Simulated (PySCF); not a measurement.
# RuRh (P-6m2) in PySCF: density of states with PBEsol

Aim: the density of states of RuRh with PBEsol.

All numbers are computed with PySCF 2.14.0; they aren't measurements. Logs are shortened: lines on timing, memory, paths and dates and some standing lists are left out, and cuts for length are marked.

## (1) The structure

Symmetry: P-6m2, No. 187, hexagonal system. The conventional cell has a = 2.709 Å, b = 2.709 Å, c = 4.298 Å, α = 90.00°, β = 90.00°, γ = 120.00°. Rh (site symmetry -6m2) is surrounded by 6 Ru at 2.66 Å and 6 Rh at 2.71 Å. Ru (site symmetry -6m2) is surrounded by 6 Rh at 2.66 Å and 6 Ru at 2.71 Å.

The cell comes from a database or a generator and needn't be the stable form of this composition.

## (2) Density of states, PBEsol

File run.py:

```python
import json
import numpy as np
from pyscf.pbc import gto, scf, dft, df

cell = gto.Cell()
cell.basis = {'Rh': 'DZVP-MOLOPT-SR-GTH-q17', 'Ru': 'DZVP-MOLOPT-SR-GTH-q16'}
cell.pseudo = {'Rh': 'GTH-PBE-q17', 'Ru': 'GTH-PBE-q16'}
cell.fromfile('RuRh.xyz')
cell.ke_cutoff = 94  # hartree
cell.exp_to_discard = 0.02
cell.precision = 1e-08
cell.space_group_symmetry = True
cell.symmorphic = False
cell.max_memory = 5880  # MB
cell.verbose = 4
cell.build()

res = {}
kpts = cell.make_kpts([11, 11, 6], space_group_symmetry=True, time_reversal_symmetry=True)
cell.space_group_symmetry = False  # the mesh holds the operations; no search on the supercells of the integral code
mf = dft.KRKS(cell, kpts, xc='pbesol')
mf = mf.multigrid_numint()
mf = mf.smearing(sigma=0.00183747, method='fermi')  # hartree
mf.conv_tol = 1e-07
mf.max_cycle = 60

mf.kernel()
res.update(converged=bool(mf.converged), e_tot=mf.e_tot, nelec=cell.nelectron, nao=cell.nao, mesh=list(map(int, cell.mesh)), a=cell.lattice_vectors().tolist(), coords=cell.atom_coords().tolist(),
           mo_energy=[np.real(x).tolist() for x in mf.mo_energy], mo_occ=[np.real(x).tolist() for x in mf.mo_occ])
res.update(e_free=mf.e_free, e_zero=mf.e_zero)
res.update(kpts=kpts.kpts_scaled_ibz.tolist(), weights=kpts.weights_ibz.tolist())
res['parts'] = {k: float(np.real(v)) for k, v in mf.scf_summary.items() if np.isscalar(v)}
json.dump(res, open('results.json', 'w'))
if not mf.converged:
    raise SystemExit('SCF not converged')

print('levels (eV)')
for i, kp in enumerate(res['kpts'][:40]):
    print('k %7.4f %7.4f %7.4f  ' % tuple(kp), ' '.join('%.3f' % (x * 27.211386) for x in res['mo_energy'][i][:22]))

mf = mf.to_khf()  # unfold to the whole mesh
kpts = mf.kpts
# Mulliken populations
dm, s = np.asarray(mf.make_rdm1()), np.asarray(mf.get_ovlp())
sites = cell.aoslice_by_atom()[:, 2:]
tot = np.einsum('kij,kji->i', dm, s).real / len(kpts)
res['mulliken'] = [cell.atom_charge(i) - tot[a0:a1].sum() for i, (a0, a1) in enumerate(sites)]
print('Mulliken charges', np.round(res['mulliken'], 5))

# density of states, Gaussians of 0.15 eV
e = np.asarray(mf.mo_energy).real.reshape(1, -1) * 27.211386
ef = mf.get_fermi()
ef = np.max(ef) * 27.211386
x = np.arange(-15, 10.01, 0.1) + round(ef, 1)
dos = np.exp(-((x[:, None, None] - e) / 0.15) ** 2 / 2).sum(-1).T / (0.15 * np.sqrt(2 * np.pi) * len(kpts)) * 2
res.update(dos_e=x.tolist(), dos=dos.tolist())
for a, b in zip(x[::5], dos.T[::5]):
    print('%8.2f' % a, ' '.join('%9.4f' % y for y in b))

# density on a uniform mesh
grids = dft.gen_grid.UniformGrids(cell)
grids.mesh = [15, 15, 23]
grids.build()
ni = dft.numint.KNumInt()
rho = [ni.get_rho(cell, x, grids, kpts) for x in [dm]]
np.save('rho.npy', np.reshape(rho, (-1, *grids.mesh)))
res['done'] = True
json.dump(res, open('results.json', 'w'))
```

File RuRh.xyz:

```xyz
2
Lattice="2.7094150211 0.0000000000 0.0000000000 -1.3547075106 2.3464222377 0.0000000000 0.0000000000 0.0000000000 4.2983681000" Properties=species:S:1:pos:R:3 pbc="T T T"
Rh     1.3547075107      0.7821407458      0.0000000000
Ru     0.0000000000      0.0000000000      2.1491840500
```

Potentials or basis: DZVP-MOLOPT-SR/GTH-PBE (potentials made for PBE).

Launch:

```console
$ OMP_NUM_THREADS=4 python -u run.py > log
```

The program printed:

```text
pyscf/pbc/gto/cell.py:1403: UserWarning: Electron number 33 and spin 0 are not consistent in cell

  warnings.warn('Electron number %d and spin %d are not consistent '
Discarded 0 diffused primitive functions, 0 contracted functions
time reversal: True
k-points in IBZ                         weights
  0:  0.000000,  0.000000,  0.000000    1/726
  1:  0.000000,  0.000000,  0.500000    1/726
  2:  0.000000,  0.000000,  0.666667    2/726
  3:  0.000000,  0.000000,  0.833333    2/726
  4:  0.545455,  0.454545,  0.000000    6/726
  5:  0.545455,  0.454545,  0.500000    6/726
[... 56 lines left out ...]
 62:  0.909091,  0.909091,  0.666667    12/726
 63:  0.909091,  0.909091,  0.833333    12/726

******** <class 'pyscf.pbc.scf.smearing.SmearingKsymAdaptedKRKS'> ********
method = SmearingKsymAdaptedKRKS
initial guess = minao
damping factor = 0
level_shift factor = 0
DIIS = <class 'pyscf.scf.diis.CDIIS'>
diis_start_cycle = 1
diis_space = 8
diis_damp = 0
SCF conv_tol = 1e-07
SCF conv_tol_grad = None
SCF max_cycles = 60
direct_scf = True
direct_scf_tol = 1e-13

******** PBC SCF flags ********
N kpts (BZ) = 726
N kpts (IBZ) = 64
Exchange divergence treatment (exxdiv) = ewald
    madelung (= occupied orbital energy shift) = 0.05582929169617763
    Total energy shift due to Ewald probe charge = -1/2 * Nelec*madelung = -0.921183312987
DF object = <pyscf.pbc.df.fft.FFTDF object>
XC functionals = pbesol
small_rho_cutoff = 0
Uniform grid, mesh = [25 25 37]
Set gradient conv threshold to 0.000316228
nelec by numeric integration = 33.00000000000254
init E= -204.009892954832
    sigma = 0.00183747  Optimized mu = 1.0003104873  entropy = 0.309334380099
nelec by numeric integration = 32.999999999971074
    Total E(T) = -204.272044761271  Free energy = -204.272613153914  E0 = -204.272328957593
cycle= 1 E= -204.272044761271  delta_E= -0.262  |g|= 11.4  |ddm|= 61.7
    sigma = 0.00183747  Optimized mu = 0.9019892641  entropy = 0.384853417395
nelec by numeric integration = 32.99999999999013
    Total E(T) = -199.906324612647  Free energy = -199.907031769256  E0 = -199.906678190952
cycle= 2 E= -199.906324612647  delta_E= 4.37  |g|= 39.3  |ddm|= 80.8
    sigma = 0.00183747  Optimized mu = 0.832787450107  entropy = 0.406454174953
nelec by numeric integration = 33.00000000000751
    Total E(T) = -201.429013890176  Free energy = -201.429760737529  E0 = -201.429387313852
cycle= 3 E= -201.429013890176  delta_E= -1.52  |g|= 30.4  |ddm|= 63.4
    sigma = 0.00183747  Optimized mu = 0.832805163141  entropy = 0.371880806215
nelec by numeric integration = 33.000000000007006
    Total E(T) = -204.815569992464  Free energy = -204.816253312289  E0 = -204.815911652376
cycle= 4 E= -204.815569992464  delta_E= -3.39  |g|= 2.97  |ddm|= 27.2
    sigma = 0.00183747  Optimized mu = 0.871914138503  entropy = 0.275821131401
nelec by numeric integration = 32.999999999998636
    Total E(T) = -204.858387172363  Free energy = -204.858893985417  E0 = -204.85864057889
cycle= 5 E= -204.858387172363  delta_E= -0.0428  |g|= 1.33  |ddm|= 12.6
    sigma = 0.00183747  Optimized mu = 0.86617076111  entropy = 0.295079501748
nelec by numeric integration = 33.00000000000003
    Total E(T) = -204.863717521419  Free energy = -204.864259721151  E0 = -204.863988621285
cycle= 6 E= -204.863717521419  delta_E= -0.00533  |g|= 0.328  |ddm|= 2.49
    sigma = 0.00183747  Optimized mu = 0.865685311155  entropy = 0.294604845019
nelec by numeric integration = 33.00000000000036
    Total E(T) = -204.863935602035  Free energy = -204.8644769296  E0 = -204.864206265817
cycle= 7 E= -204.863935602035  delta_E= -0.000218  |g|= 0.196  |ddm|= 1.11
    sigma = 0.00183747  Optimized mu = 0.866114301487  entropy = 0.292671182833
nelec by numeric integration = 33.00000000000005
    Total E(T) = -204.864049968902  Free energy = -204.86458774342  E0 = -204.864318856161
cycle= 8 E= -204.864049968902  delta_E= -0.000114  |g|= 0.0603  |ddm|= 0.514
    sigma = 0.00183747  Optimized mu = 0.866097581055  entropy = 0.293285026674
nelec by numeric integration = 33.000000000000185
    Total E(T) = -204.864059523993  Free energy = -204.864598426431  E0 = -204.864328975212
cycle= 9 E= -204.864059523993  delta_E= -9.56e-06  |g|= 0.00247  |ddm|= 0.0969
    sigma = 0.00183747  Optimized mu = 0.866109181067  entropy = 0.293258319337
nelec by numeric integration = 33.000000000000085
    Total E(T) = -204.864059588217  Free energy = -204.864598441581  E0 = -204.864329014899
cycle= 10 E= -204.864059588217  delta_E= -6.42e-08  |g|= 0.0012  |ddm|= 0.0055
    sigma = 0.00183747  Optimized mu = 0.86610924283  entropy = 0.293261515703
nelec by numeric integration = 33.00000000000018
    Total E(T) = -204.864059586744  Free energy = -204.864598445981  E0 = -204.864329016363
cycle= 11 E= -204.864059586744  delta_E= 1.47e-09  |g|= 8e-05  |ddm|= 0.00176
    sigma = 0.00183747  Optimized mu = 0.866108818972  entropy = 0.29326598433
nelec by numeric integration = 33.000000000000085
    Total E(T) = -204.864059576541  Free energy = -204.864598443989  E0 = -204.864329010265
Extra cycle  E= -204.864059576541  delta_E= 1.02e-08  |g|= 0.00083  |ddm|= 0.00129
converged SCF energy = -204.864059576541
levels (eV)
k  0.0000  0.0000  0.0000   -59.670 -52.556 -24.868 -24.445 -24.445 -19.729 -19.256 -19.256 15.213 17.097 20.429 20.430 20.652 21.351 21.351 21.574 21.574 24.172 24.172 24.547 33.103 42.827
k  0.0000  0.0000  0.5000   -59.668 -52.557 -24.832 -24.444 -24.444 -19.786 -19.258 -19.258 17.046 17.263 20.168 20.195 20.195 20.564 20.564 20.593 23.167 23.167 23.831 23.831 40.709 41.260
k  0.0000  0.0000  0.6667   -59.668 -52.556 -24.841 -24.444 -24.444 -19.772 -19.257 -19.257 16.306 17.360 20.198 20.198 20.230 20.748 20.748 21.619 22.706 22.706 24.051 24.051 37.645 41.803
k  0.0000  0.0000  0.8333   -59.669 -52.556 -24.859 -24.444 -24.444 -19.743 -19.257 -19.257 15.513 17.194 20.313 20.313 20.514 21.091 21.091 22.009 22.009 23.402 24.173 24.173 34.579 42.488
k  0.5455  0.4545  0.0000   -59.609 -52.461 -24.947 -24.768 -24.568 -19.978 -19.672 -19.427 17.222 17.816 17.899 20.130 21.019 21.135 21.506 23.802 24.753 25.066 26.270 29.913 34.693 35.074
k  0.5455  0.4545  0.5000   -59.610 -52.461 -24.957 -24.774 -24.566 -19.962 -19.662 -19.430 17.252 17.303 18.624 18.859 21.583 22.360 23.046 23.645 23.937 25.093 26.122 26.495 33.576 34.176
[... 32 lines left out ...]
k  0.8182  0.8182  0.6667   -59.626 -52.487 -24.793 -24.779 -24.567 -19.728 -19.692 -19.431 17.952 18.283 19.212 19.338 20.382 20.578 21.044 22.393 23.468 23.991 24.877 27.367 38.284 38.747
k  0.8182  0.8182  0.8333   -59.626 -52.487 -24.796 -24.776 -24.568 -19.732 -19.689 -19.430 17.912 18.404 18.917 18.973 20.370 20.890 21.192 22.347 23.218 23.971 24.771 29.855 35.818 37.465
Mulliken charges [-0.02227  0.02227]
    8.60    0.0000
    9.10    0.0000
    9.60    0.0000
   10.10    0.0000
   10.60    0.0000
   11.10    0.0000
[... 43 lines left out ...]
   33.10    0.5882
   33.60    0.6943
```

It took 34 min on 4 threads of AMD EPYC (Zen 3), shared host; peak memory 5.5 GiB.

What came out:

```yaml
Free_energy: -5574.6497 eV
Band_gap_on_the_k_mesh: none (metal or under the smearing width)
Mulliken_charges: Rh -0.02; Ru +0.02 e
```

Levels at points of the mesh, in eV from the Fermi level:
```
           k point  band 13  band 14  band 15  band 16  band 17  band 18  band 19  band 20
(0.00, 0.00, 0.00)    -2.92    -2.22    -2.22    -1.99    -1.99     0.60     0.60     0.98
(0.00, 0.00, 0.50)    -3.37    -3.00    -3.00    -2.97    -0.40    -0.40     0.26     0.26
```

States per cell in windows of 0.5 eV (zero at the Fermi level; states under -8 eV left out):
| from (eV) | total |
| --- | --- |
| -8.0 | 0.05 |
| -7.5 | 0.09 |
| -7.0 | 0.16 |
| -6.5 | 0.94 |
| -6.0 | 1.57 |
| -5.5 | 1.26 |
| -5.0 | 1.38 |
| -4.5 | 1.34 |
| -4.0 | 1.20 |
| -3.5 | 1.54 |
| -3.0 | 1.70 |
| -2.5 | 1.59 |
| -2.0 | 1.36 |
| -1.5 | 0.88 |
| -1.0 | 1.04 |
| -0.5 | 0.89 |
| 0.0 | 1.38 |
| 0.5 | 1.66 |
| 1.0 | 0.99 |
| 1.5 | 0.26 |
| 2.0 | 0.30 |
| 2.5 | 0.28 |
| 3.0 | 0.20 |
| 3.5 | 0.23 |
| 4.0 | 0.24 |
| 4.5 | 0.25 |
| 5.0 | 0.18 |
| 5.5 | 0.14 |
| 6.0 | 0.22 |
| 6.5 | 0.31 |
| 7.0 | 0.10 |
| 7.5 | 0.09 |

Caveat: Mulliken charges move with the basis; the basis of atomic orbitals isn't converged, which shifts pressures, moduli and gaps.
